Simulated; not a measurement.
# C6H14O3: one molecule under many settings

Aim: run C6H14O3 under a spread of inputs, and see what each costs and gives.

Method: the settings change from run to run; program: unnamed code, Gaussian basis.

### Step 1. The molecule

An earlier PBE0-D4 in a triple-zeta def2 set relaxation fixed the geometry.

SMILES `COCCOCCOC`, 23 atoms, charge 0, spin multiplicity 1.

Atoms are counted from 1 here; the program's logs count them from 0.

Bond lengths: C1–O2 1.403 Å, C1–H10 1.096 Å, C1–H11 1.100 Å, C1–H12 1.090 Å, O2–C3 1.401 Å, C3–C4 1.522 Å, C3–H13 1.093 Å, C3–H14 1.103 Å, C4–O5 1.401 Å, C4–H15 1.102 Å, C4–H16 1.092 Å, O5–C6 1.405 Å, C6–C7 1.516 Å, C6–H17 1.097 Å, C6–H18 1.100 Å, C7–O8 1.404 Å, C7–H19 1.093 Å, C7–H20 1.099 Å and more. Angles: O2–C1–H10 112.1°, O2–C1–H11 111.4°, O2–C1–H12 107.1°, H10–C1–H11 108.9°, H10–C1–H12 108.6°, H11–C1–H12 108.7°, C1–O2–C3 114.1°, O2–C3–C4 114.8°, O2–C3–H13 105.6°, O2–C3–H14 111.0°, C4–C3–H13 110.5°, C4–C3–H14 107.5°, H13–C3–H14 107.3°, C3–C4–O5 114.6°, C3–C4–H15 107.5°, C3–C4–H16 110.7°, O5–C4–H15 111.0°, O5–C4–H16 105.6° and more.

### Step 2. PBEsol/cc-pVDZ

Options: unrestricted orbitals, D3(BJ) dispersion, high accuracy.

The input, in.yaml:

```yaml
crystal:
  periodic: [false, false, false]
  atoms:
    - {symbol: C, position_ang: [1.645882, -2.217299, -1.510170]}
    - {symbol: O, position_ang: [0.990190, -2.055844, -0.280753]}
    - {symbol: C, position_ang: [-0.406065, -2.138927, -0.361117]}
    - {symbol: C, position_ang: [-1.057602, -1.083614, -1.243517]}
    - {symbol: O, position_ang: [-0.603049, 0.223380, -1.022485]}
    - {symbol: C, position_ang: [-0.811973, 0.701778, 0.281459]}
    - {symbol: C, position_ang: [-0.485216, 2.182570, 0.275131]}
    - {symbol: O, position_ang: [-0.622194, 2.759998, 1.548081]}
    - {symbol: C, position_ang: [0.502758, 2.593005, 2.369513]}
    - {symbol: H, position_ang: [1.480201, -1.366286, -2.180775]}
    - {symbol: H, position_ang: [1.324974, -3.138095, -2.018463]}
    - {symbol: H, position_ang: [2.712655, -2.289973, -1.297298]}
    - {symbol: H, position_ang: [-0.764882, -2.052913, 0.667218]}
    - {symbol: H, position_ang: [-0.722587, -3.126340, -0.736731]}
    - {symbol: H, position_ang: [-2.147567, -1.153314, -1.094809]}
    - {symbol: H, position_ang: [-0.860106, -1.287983, -2.298394]}
    - {symbol: H, position_ang: [-0.171782, 0.173982, 0.999380]}
    - {symbol: H, position_ang: [-1.858602, 0.558506, 0.589584]}
    - {symbol: H, position_ang: [-1.178161, 2.702402, -0.390759]}
    - {symbol: H, position_ang: [0.530587, 2.326727, -0.118647]}
    - {symbol: H, position_ang: [1.398582, 3.033992, 1.911041]}
    - {symbol: H, position_ang: [0.711500, 1.538515, 2.589854]}
    - {symbol: H, position_ang: [0.297156, 3.108636, 3.308056]}
basis:
  gaussian: {orbitals: cc-pVDZ}
magnetization: {spin_polarized: true, initial_magnetization: 0}
hamiltonian: {xc: {name: PBEsol}, dispersion: d3bj}
accuracy: high
```

Command:

```
dft run in.yaml --threads 5 --pin off --events-out ev --progress --plain --max-ram 66560MiB --backend cpu
```

Log:

```text
Functional definition: PBEsol
  name "PBEsol"
  cite "Perdew et al., Phys. Rev. Lett. 100, 136406 (2008) doi:10.1103/PhysRevLett.100.136406"
  cite "Perdew, Burke & Ernzerhof, Phys. Rev. Lett. 77, 3865 (1996) doi:10.1103/PhysRevLett.77.3865"
  parent pbesol
  exchange = pbesol_x
  correlation = pbesol_c
4951 factors; integrals over basis functions are off by at most 6.6e-8 eV
mean field evaluation 1: about -12512.1417 eV, gradient 5.4e1 eV
mean field evaluation 2: about -12497.5821 eV, gradient 7.7e1 eV
mean field evaluation 4: about -12526.3987 eV, gradient 5.6e0 eV
mean field evaluation 8: about -12526.5058 eV, gradient 1.3e-1 eV
mean field evaluation 16: about -12526.5058 eV, gradient 2.6e-5 eV
mean field -12526.50583764 eV, -460.3405987626 hartree, gradient 6.8e-8 eV, S^2 0.000000; 0 other end points of the search recorded, 0 dependent functions left out
reference -12526.50584274 eV, -460.3405989500 hartree; 37, 37 occupied and 159, 159 virtual orbitals, 4951 factors
Total energy: -12526.69792369 eV, -460.3476577949 hartree
```

Wall time 12 s (5 threads of AMD EPYC 7R13, shared host).

⟨S²⟩ 0.000.

### Step 3. revPBE/aug-pcseg-2

This run has D3(BJ) dispersion.

Edit in.yaml of step 2 so:

```diff
@@ -27,5 +27,4 @@
 basis:
-  gaussian: {orbitals: cc-pVDZ}
-magnetization: {spin_polarized: true, initial_magnetization: 0}
-hamiltonian: {xc: {name: PBEsol}, dispersion: d3bj}
-accuracy: high
+  gaussian: {orbitals: aug-pcseg-2}
+hamiltonian: {xc: {name: revPBE}, dispersion: d3bj}
+output: {forces: true}
```

Command:

```
dft run in.yaml --threads 5 --pin off --events-out ev --progress --plain --max-ram 66560MiB --backend cuda --devices 0, --max-vram 37GiB
```

Log, shortened:

```text
Functional definition: revPBE
  name "revPBE"
  cite "Zhang & Yang, Phys. Rev. Lett. 80, 890 (1998) doi:10.1103/PhysRevLett.80.890"
  cite "Perdew, Burke & Ernzerhof, Phys. Rev. Lett. 77, 3865 (1996) doi:10.1103/PhysRevLett.77.3865"
[...]
2667 factors; their error is unknown
[...]
mean field -12591.05745546 eV, -462.7128269628 hartree, gradient 2.4e-5 eV, S^2 0.000000; 0 other end points of the search recorded, 0 dependent functions left out
[...]
reference -12591.05757733 eV, -462.7128314415 hartree; 37, 37 occupied and 699, 699 virtual orbitals, 2667 factors
Total energy: -12592.29547084 eV, -462.7583231890 hartree
Atom 0 at     1.645882    -2.217299    -1.510170 Å, force     0.234382    -0.055240    -0.385930 eV/Å
Atom 1 at     0.990190    -2.055844    -0.280753 Å, force     0.429298     0.091176     0.699407 eV/Å
[...]
Atom 13 at    -0.722587    -3.126340    -0.736731 Å, force    -0.092673    -0.228861    -0.081116 eV/Å
Atom 14 at    -2.147567    -1.153314    -1.094809 Å, force    -0.258703    -0.034939     0.025598 eV/Å
Atom 15 at    -0.860106    -1.287983    -2.298394 Å, force     0.027903    -0.041073    -0.215578 eV/Å
Atom 16 at    -0.171782     0.173982     0.999380 Å, force     0.110648    -0.097823     0.161261 eV/Å
Atom 17 at    -1.858602     0.558506     0.589584 Å, force    -0.222174    -0.035541     0.083701 eV/Å
Atom 18 at    -1.178161     2.702402    -0.390759 Å, force    -0.145523     0.123161    -0.146772 eV/Å
Atom 19 at     0.530587     2.326727    -0.118647 Å, force     0.217021     0.039263    -0.103960 eV/Å
Atom 20 at     1.398582     3.033992     1.911041 Å, force     0.224698     0.093120    -0.090198 eV/Å
Atom 21 at     0.711500     1.538515     2.589854 Å, force     0.071291    -0.229236     0.065961 eV/Å
Atom 22 at     0.297156     3.108636     3.308056 Å, force    -0.038355     0.110132     0.207305 eV/Å
Dipole moment:     0.018602    -0.275450    -0.106648 e Å
```

Wall time 6.5 s (1 × H100 (card shared with other runs) with 5 threads of AMD EPYC 7R13, shared host).

Largest force 0.826 eV/Å, dipole 1.42 D.

### Step 4. CCSD(T)/cc-pVTZ

Options: coordinates scaled by 0.96, density fitting with cc-pVTZ-jkfit, finite nuclei, a point charge of 0.50 e beside it, high accuracy.

The input, in.yaml:

```yaml
crystal:
  periodic: [false, false, false]
  atoms:
    - {symbol: C, position_ang: [1.580047, -2.128607, -1.449763]}
    - {symbol: O, position_ang: [0.950582, -1.973610, -0.269523]}
    - {symbol: C, position_ang: [-0.389823, -2.053370, -0.346672]}
    - {symbol: C, position_ang: [-1.015298, -1.040270, -1.193777]}
    - {symbol: O, position_ang: [-0.578927, 0.214445, -0.981586]}
    - {symbol: C, position_ang: [-0.779494, 0.673707, 0.270201]}
    - {symbol: C, position_ang: [-0.465807, 2.095267, 0.264125]}
    - {symbol: O, position_ang: [-0.597306, 2.649598, 1.486158]}
    - {symbol: C, position_ang: [0.482648, 2.489285, 2.274732]}
    - {symbol: H, position_ang: [1.420993, -1.311635, -2.093544]}
    - {symbol: H, position_ang: [1.271975, -3.012571, -1.937724]}
    - {symbol: H, position_ang: [2.604149, -2.198374, -1.245406]}
    - {symbol: H, position_ang: [-0.734287, -1.970797, 0.640530]}
    - {symbol: H, position_ang: [-0.693683, -3.001286, -0.707261]}
    - {symbol: H, position_ang: [-2.061665, -1.107182, -1.051016]}
    - {symbol: H, position_ang: [-0.825702, -1.236463, -2.206458]}
    - {symbol: H, position_ang: [-0.164910, 0.167022, 0.959405]}
    - {symbol: H, position_ang: [-1.784258, 0.536165, 0.566000]}
    - {symbol: H, position_ang: [-1.131035, 2.594306, -0.375128]}
    - {symbol: H, position_ang: [0.509364, 2.233658, -0.113901]}
    - {symbol: H, position_ang: [1.342639, 2.912632, 1.834599]}
    - {symbol: H, position_ang: [0.683040, 1.476974, 2.486260]}
    - {symbol: H, position_ang: [0.285270, 2.984290, 3.175734]}
basis:
  gaussian: {orbitals: cc-pVTZ, fitting: {mean_field: cc-pVTZ-jkfit}, nuclear_model: gaussian, point_charges: [{charge: 0.50, position_ang: [5.719, 0.092, 0.559]}]}
hamiltonian: {xc: {name: HF}}
correlation: {method: ccsd_t}
accuracy: high
```

Same command.

Log, shortened:

```text
Functional definition: HF
  name "HF"
  cite "Fock, Z. Phys. 61, 126 (1930) doi:10.1007/BF01340294"
  parent pbe
[...]
1131 factors; integrals over basis functions are off by at most 6.9e-1 eV
[...]
mean field -12518.13900008 eV, -460.0331231536 hartree, gradient 2.5e-8 eV, S^2 0.000000; 0 other end points of the search recorded, 0 dependent functions left out
9 core orbitals not correlated: weight in the atoms' cores, before any rotation towards them, 1.000 or more for the frozen orbitals, at most 0.000 for the correlated occupied ones
reference -12518.13900008 eV, -460.0331231536 hartree; 28, 28 occupied and 429, 429 virtual orbitals, 1131 factors
second order -47.34661889 eV of doubles, -0.00000000 eV of singles
cycle   1  -48.04183803 eV  change   -7.0e-1 eV  update   1.3e-1
[...]
cycle  21  -49.26014297 eV  change    5.5e-9 eV  update  8.8e-10
perturbative correction -1.82674122 eV, -0.0671315016 hartree
Total energy: -12569.22588428 eV, -461.9105315198 hartree
```

Wall time 2.6 min (1 × H100 (card shared with other runs) with 5 threads of AMD EPYC 7R13, shared host).

T1 0.010.

### Step 5. r2SCAN0/def2-TZVPP

Options: D4 dispersion.

The input, in.yaml:

```yaml
crystal:
  periodic: [false, false, false]
  atoms:
    - {symbol: C, position_ang: [1.645882, -2.217299, -1.510170]}
    - {symbol: O, position_ang: [0.990190, -2.055844, -0.280753]}
    - {symbol: C, position_ang: [-0.406065, -2.138927, -0.361117]}
    - {symbol: C, position_ang: [-1.057602, -1.083614, -1.243517]}
    - {symbol: O, position_ang: [-0.603049, 0.223380, -1.022485]}
    - {symbol: C, position_ang: [-0.811973, 0.701778, 0.281459]}
    - {symbol: C, position_ang: [-0.485216, 2.182570, 0.275131]}
    - {symbol: O, position_ang: [-0.622194, 2.759998, 1.548081]}
    - {symbol: C, position_ang: [0.502758, 2.593005, 2.369513]}
    - {symbol: H, position_ang: [1.480201, -1.366286, -2.180775]}
    - {symbol: H, position_ang: [1.324974, -3.138095, -2.018463]}
    - {symbol: H, position_ang: [2.712655, -2.289973, -1.297298]}
    - {symbol: H, position_ang: [-0.764882, -2.052913, 0.667218]}
    - {symbol: H, position_ang: [-0.722587, -3.126340, -0.736731]}
    - {symbol: H, position_ang: [-2.147567, -1.153314, -1.094809]}
    - {symbol: H, position_ang: [-0.860106, -1.287983, -2.298394]}
    - {symbol: H, position_ang: [-0.171782, 0.173982, 0.999380]}
    - {symbol: H, position_ang: [-1.858602, 0.558506, 0.589584]}
    - {symbol: H, position_ang: [-1.178161, 2.702402, -0.390759]}
    - {symbol: H, position_ang: [0.530587, 2.326727, -0.118647]}
    - {symbol: H, position_ang: [1.398582, 3.033992, 1.911041]}
    - {symbol: H, position_ang: [0.711500, 1.538515, 2.589854]}
    - {symbol: H, position_ang: [0.297156, 3.108636, 3.308056]}
basis:
  gaussian: {orbitals: def2-TZVPP}
hamiltonian: {xc: {name: r2SCAN0}, dispersion: d4}
output: {forces: true}
```

The command is unchanged.

Log, shortened:

```text
Functional definition: r2SCAN0
  name "r2SCAN0"
  cite "Bursch, Neugebauer, Ehlert & Grimme, J. Chem. Phys. 156, 134105 (2022) doi:10.1063/5.0086040"
  cite "Furness, Kaplan, Ning, Perdew & Sun, J. Phys. Chem. Lett. 11, 8208 (2020) doi:10.1021/acs.jpclett.0c02405"
  cite "Furness, Kaplan, Ning, Perdew & Sun, J. Phys. Chem. Lett. 11, 9248 (2020) doi:10.1021/acs.jpclett.0c03077"
  parent r2scan
[...]
2359 factors; their error is unknown
[...]
mean field -12586.71333348 eV, -462.5531834246 hartree, gradient 2.5e-5 eV, S^2 0.000000; 0 other end points of the search recorded, 0 dependent functions left out
[...]
reference -12586.71334709 eV, -462.5531839248 hartree; 37, 37 occupied and 438, 438 virtual orbitals, 2359 factors
Total energy: -12586.86469388 eV, -462.5587458168 hartree
Atom 0 at     1.645882    -2.217299    -1.510170 Å, force     0.061337    -0.009736    -0.078181 eV/Å
[...]
Atom 13 at    -0.722587    -3.126340    -0.736731 Å, force     0.065764     0.161229     0.054796 eV/Å
Atom 14 at    -2.147567    -1.153314    -1.094809 Å, force     0.179098     0.024442    -0.015663 eV/Å
Atom 15 at    -0.860106    -1.287983    -2.298394 Å, force    -0.026865     0.036066     0.176208 eV/Å
Atom 16 at    -0.171782     0.173982     0.999380 Å, force    -0.096522     0.079131    -0.128301 eV/Å
Atom 17 at    -1.858602     0.558506     0.589584 Å, force     0.163262     0.015141    -0.061403 eV/Å
Atom 18 at    -1.178161     2.702402    -0.390759 Å, force     0.114323    -0.090440     0.114327 eV/Å
Atom 19 at     0.530587     2.326727    -0.118647 Å, force    -0.160745    -0.022536     0.075078 eV/Å
Atom 20 at     1.398582     3.033992     1.911041 Å, force    -0.168135    -0.073435     0.066553 eV/Å
Atom 21 at     0.711500     1.538515     2.589854 Å, force    -0.050761     0.180541    -0.052142 eV/Å
Atom 22 at     0.297156     3.108636     3.308056 Å, force     0.032214    -0.091341    -0.168992 eV/Å
Dipole moment:     0.016980    -0.304294    -0.118821 e Å
```

Run time: 4.3 s. Hardware: 1 × H100 (card shared with other runs) with 5 threads of AMD EPYC 7R13, shared host.

Largest force 0.195 eV/Å, dipole 1.57 D.

### Step 6. r2SCAN50/def2-mTZVP

This run has atoms shaken by 0.08 Å, a point charge of 1.00 e beside it, D4 dispersion.

The input, in.yaml:

```yaml
crystal:
  periodic: [false, false, false]
  atoms:
    - {symbol: C, position_ang: [1.598846, -2.246912, -1.523534]}
    - {symbol: O, position_ang: [0.879721, -1.969245, -0.247280]}
    - {symbol: C, position_ang: [-0.354915, -2.271316, -0.368607]}
    - {symbol: C, position_ang: [-0.997037, -0.963542, -1.307482]}
    - {symbol: O, position_ang: [-0.689509, 0.314091, -1.051037]}
    - {symbol: C, position_ang: [-0.836816, 0.734806, 0.242013]}
    - {symbol: C, position_ang: [-0.366807, 2.225471, 0.175862]}
    - {symbol: O, position_ang: [-0.692111, 2.678647, 1.530434]}
    - {symbol: C, position_ang: [0.450219, 2.526590, 2.364362]}
    - {symbol: H, position_ang: [1.558869, -1.282309, -2.200418]}
    - {symbol: H, position_ang: [1.316788, -3.278343, -2.132309]}
    - {symbol: H, position_ang: [2.594895, -2.192922, -1.291731]}
    - {symbol: H, position_ang: [-0.684973, -2.031746, 0.619714]}
    - {symbol: H, position_ang: [-0.611337, -3.331251, -0.902960]}
    - {symbol: H, position_ang: [-2.185365, -1.065468, -1.141561]}
    - {symbol: H, position_ang: [-1.004321, -1.201539, -2.402547]}
    - {symbol: H, position_ang: [-0.160784, 0.193188, 1.054723]}
    - {symbol: H, position_ang: [-1.756503, 0.627015, 0.615918]}
    - {symbol: H, position_ang: [-1.192894, 2.784491, -0.537320]}
    - {symbol: H, position_ang: [0.602610, 2.284790, -0.002053]}
    - {symbol: H, position_ang: [1.350264, 3.133808, 2.081552]}
    - {symbol: H, position_ang: [0.661270, 1.558295, 2.579505]}
    - {symbol: H, position_ang: [0.293500, 3.222759, 3.312710]}
basis:
  gaussian: {orbitals: def2-mTZVP, point_charges: [{charge: 1.00, position_ang: [7.419, -0.600, -0.866]}]}
hamiltonian: {xc: {name: r2SCAN50}, dispersion: d4}
output: {forces: true}
```

Command:

```
dft run in.yaml --threads 5 --pin off --events-out ev --progress --plain --max-ram 66560MiB --backend cpu
```

Log, shortened:

```text
Functional definition: r2SCAN50
  name "r2SCAN50"
  cite "Bursch, Neugebauer, Ehlert & Grimme, J. Chem. Phys. 156, 134105 (2022) doi:10.1063/5.0086040"
  cite "Furness, Kaplan, Ning, Perdew & Sun, J. Phys. Chem. Lett. 11, 8208 (2020) doi:10.1021/acs.jpclett.0c02405"
  cite "Furness, Kaplan, Ning, Perdew & Sun, J. Phys. Chem. Lett. 11, 9248 (2020) doi:10.1021/acs.jpclett.0c03077"
  parent r2scan
[...]
2196 factors; integrals over basis functions are off by at most 1.1e-3 eV
[...]
mean field -12579.76203989 eV, -462.2977280969 hartree, gradient 3.1e-5 eV, S^2 0.000000; 0 other end points of the search recorded, 0 dependent functions left out
[...]
reference -12579.76205000 eV, -462.2977284685 hartree; 37, 37 occupied and 191, 191 virtual orbitals, 2196 factors
Total energy: -12579.92754650 eV, -462.3038103527 hartree
[...]
Atom 13 at    -0.611337    -3.331251    -0.902960 Å, force     0.295037     2.672567     1.715588 eV/Å
Atom 14 at    -2.185365    -1.065468    -1.141561 Å, force     2.285153    -0.047573    -0.029416 eV/Å
Atom 15 at    -1.004321    -1.201539    -2.402547 Å, force     0.928009     0.556555     1.095583 eV/Å
Atom 16 at    -0.160784     0.193188     1.054723 Å, force    -1.020118     0.814329    -2.082817 eV/Å
Atom 17 at    -1.756503     0.627015     0.615918 Å, force    -3.836068    -0.051285     0.972481 eV/Å
Atom 18 at    -1.192894     2.784491    -0.537320 Å, force     3.017414    -1.278151     1.629717 eV/Å
Atom 19 at     0.602610     2.284790    -0.002053 Å, force     4.069530     0.734590    -1.340873 eV/Å
Atom 20 at     1.350264     3.133808     2.081552 Å, force    -0.607123    -1.172626    -1.032753 eV/Å
Atom 21 at     0.661270     1.558295     2.579505 Å, force     0.703815    -2.623943     0.806336 eV/Å
Atom 22 at     0.293500     3.222759     3.312710 Å, force    -0.475500    -2.366574    -1.504014 eV/Å
Dipole moment:     0.144119    -0.329185    -0.166828 e Å
```

Wall time 8.6 s (5 threads of AMD EPYC 7R13, shared host).

Largest force 9.549 eV/Å, dipole 1.90 D.

### Step 7. RPA/pcseg-2

Set apart from the defaults: high accuracy, the search for lower states set to off.

The input, in.yaml:

```yaml
crystal:
  periodic: [false, false, false]
  atoms:
    - {symbol: C, position_ang: [1.645882, -2.217299, -1.510170]}
    - {symbol: O, position_ang: [0.990190, -2.055844, -0.280753]}
    - {symbol: C, position_ang: [-0.406065, -2.138927, -0.361117]}
    - {symbol: C, position_ang: [-1.057602, -1.083614, -1.243517]}
    - {symbol: O, position_ang: [-0.603049, 0.223380, -1.022485]}
    - {symbol: C, position_ang: [-0.811973, 0.701778, 0.281459]}
    - {symbol: C, position_ang: [-0.485216, 2.182570, 0.275131]}
    - {symbol: O, position_ang: [-0.622194, 2.759998, 1.548081]}
    - {symbol: C, position_ang: [0.502758, 2.593005, 2.369513]}
    - {symbol: H, position_ang: [1.480201, -1.366286, -2.180775]}
    - {symbol: H, position_ang: [1.324974, -3.138095, -2.018463]}
    - {symbol: H, position_ang: [2.712655, -2.289973, -1.297298]}
    - {symbol: H, position_ang: [-0.764882, -2.052913, 0.667218]}
    - {symbol: H, position_ang: [-0.722587, -3.126340, -0.736731]}
    - {symbol: H, position_ang: [-2.147567, -1.153314, -1.094809]}
    - {symbol: H, position_ang: [-0.860106, -1.287983, -2.298394]}
    - {symbol: H, position_ang: [-0.171782, 0.173982, 0.999380]}
    - {symbol: H, position_ang: [-1.858602, 0.558506, 0.589584]}
    - {symbol: H, position_ang: [-1.178161, 2.702402, -0.390759]}
    - {symbol: H, position_ang: [0.530587, 2.326727, -0.118647]}
    - {symbol: H, position_ang: [1.398582, 3.033992, 1.911041]}
    - {symbol: H, position_ang: [0.711500, 1.538515, 2.589854]}
    - {symbol: H, position_ang: [0.297156, 3.108636, 3.308056]}
basis:
  gaussian: {orbitals: pcseg-2}
hamiltonian: {xc: {name: PBE}}
correlation: {method: rpa}
accuracy: high
scf: {lower_state_search: off}
```

Command:

```
dft run in.yaml --threads 5 --pin off --events-out ev --progress --plain --max-ram 66560MiB --backend cuda --devices 0, --max-vram 37GiB
```

Log, shortened:

```text
Functional definition: PBE
  name "PBE"
  cite "Perdew, Burke & Ernzerhof, Phys. Rev. Lett. 77, 3865 (1996) doi:10.1103/PhysRevLett.77.3865"
  parent pbe
[...]
8935 factors; integrals over basis functions are off by at most 9.2e-8 eV
[...]
mean field -12579.75432213 eV, -462.2974444747 hartree, gradient 4.5e-8 eV, S^2 0.000000; 0 other end points of the search recorded, 0 dependent functions left out
9 core orbitals not correlated: weight in the atoms' cores, before any rotation towards them, 1.000 or more for the frozen orbitals, at most 0.000 for the correlated occupied ones
reference -12516.04569318 eV, -459.9561955437 hartree; 28, 28 occupied and 429, 429 virtual orbitals, 8935 factors
Total energy: -12592.08101829 eV, -462.7504422030 hartree
Checks for a lower state left out: stability, starts, cluster_reference, orbital_swaps, neighbouring_geometries, increment
```

It took 19 s on 1 × H100 (card shared with other runs) with 5 threads of AMD EPYC 7R13, shared host; peak host memory 6.9 GiB.

### Step 8. wB97X-V/def2-SVPD

Set apart from the defaults: charge +1, multiplicity 2, a point charge of 0.50 e beside it, the search for lower states set to light.

Edit in.yaml of step 7 so:

```diff
@@ -27,6 +27,6 @@
 basis:
-  gaussian: {orbitals: pcseg-2}
-hamiltonian: {xc: {name: PBE}}
-correlation: {method: rpa}
-accuracy: high
-scf: {lower_state_search: off}
+  gaussian: {orbitals: def2-SVPD, point_charges: [{charge: 0.50, position_ang: [5.993, 0.126, 0.726]}]}
+total_charge: 1
+magnetization: {spin_polarized: true, initial_magnetization: 1}
+hamiltonian: {xc: {name: wB97X-V}}
+scf: {lower_state_search: light}
```

Launched as before.

Log, shortened:

```text
Functional definition: wB97X-V
  name "wB97X-V"
  cite "Mardirossian & Head-Gordon, Phys. Chem. Chem. Phys. 16, 9904 (2014) doi:10.1039/C3CP54374A"
  cite "Becke, J. Chem. Phys. 107, 8554 (1997) doi:10.1063/1.475007"
  cite "Vydrov & Van Voorhis, J. Chem. Phys. 133, 244103 (2010) doi:10.1063/1.3521275"
[...]
      + integral(e_c_pw_opposite_spin*poly(b97_u_opposite, cos0, cos1)) + vv10(b, c)
2465 factors; their error is unknown
954 factors; integrals over basis functions are off by at most 5.3e-6 eV
[...]
mean field -12567.59132327 eV, -461.8504625106 hartree, gradient 2.4e-5 eV, S^2 0.755634; 4 other end points of the search recorded, 0 dependent functions left out
reference -12567.59132032 eV, -461.8504624024 hartree; 37, 36 occupied and 264, 265 virtual orbitals, 2465 factors
Total energy: -12567.59132032 eV, -461.8504624024 hartree
```

Run time: 14 s. Hardware: 1 × H100 (card shared with other runs) with 5 threads of AMD EPYC 7R13, shared host.

⟨S²⟩ 0.756.

(Part 1 of 2 ends here.)
